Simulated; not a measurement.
The system is TlPt.

```xyz
6
Lattice="5.6050 0.0000 0.0000 -2.8025 4.8541 0.0000 0.0000 0.0000 4.6390" Properties=species:S:1:pos:R:3 pbc="T T T"
Tl   -1.4013    2.4270    0.0000
Tl    1.4013    2.4270    0.0000
Tl    2.8025    0.0000    0.0000
Pt    2.8025    1.6180    2.3195
Pt    0.0000    3.2360    2.3195
Pt    0.0000    0.0000    0.0000
```

- Program: an electronic-structure code
- Task: relaxation of cell and atoms
- Functional: PBE
- Potentials or basis: JTH PAW
- Cutoff: 1800 eV (not typed: the program's choice for these potentials)
- k mesh: 6 × 6 × 6
- Occupations: fermi-dirac, width 0.05 eV
- Spin: no spin polarisation

At the start: volume 21.04 Å³/atom.

Task: How do energy, volume and symmetry change on relaxing?

Result: It ends after 11 steps and the volume is 25.32 Å³/atom (+20.4 %); space group P6/mmm (No. 191, to 0.05 Å).

Step by step:
```csv
step,energy change (eV),largest force (eV/Å),volume (Å³)
1,0.0000,0.0000,126.21
2,-0.8022,0.0000,139.89
3,-1.0399,0.0000,142.35
4,-1.2782,0.0000,143.73
5,-1.3910,0.0000,149.05
6,-1.4112,0.0000,148.69
7,-1.4139,0.0000,150.57
8,-1.4291,0.0000,151.03
9,-1.4313,0.0000,152.06
10,-1.4314,0.0000,151.93
11,-1.4351,0.0000,151.93
```

Final structure:
```
Tl Pt
1.0
     6.75350    0.00000    0.00000
    -3.37675    5.84871    0.00000
     0.00000    0.00000    3.84641
Tl Pt
3 3
Direct
  0.00000 0.50000 0.00000
  0.50000 0.50000 0.00000
  0.50000 0.00000 0.00000
  0.66667 0.33333 0.50000
  0.33333 0.66667 0.50000
  0.00000 0.00000 0.00000
```

Caveat: the volume moved by over 15 %; the plane-wave basis is chosen anew once the cell has moved, so the energies of steps on either side of that aren't comparable.

The PBE cell relaxation behind this (6 atoms in its input) took 8.2 min on 2 threads of Arm Neoverse V1, with a peak memory of 1.9 GiB. Launch command: `dft run input.yaml --threads 2 --pin off --max-ram 5632MiB --backend cpu --events-out ev --progress --plain --runs-dir out`. The host was shared, and the program was a development build.
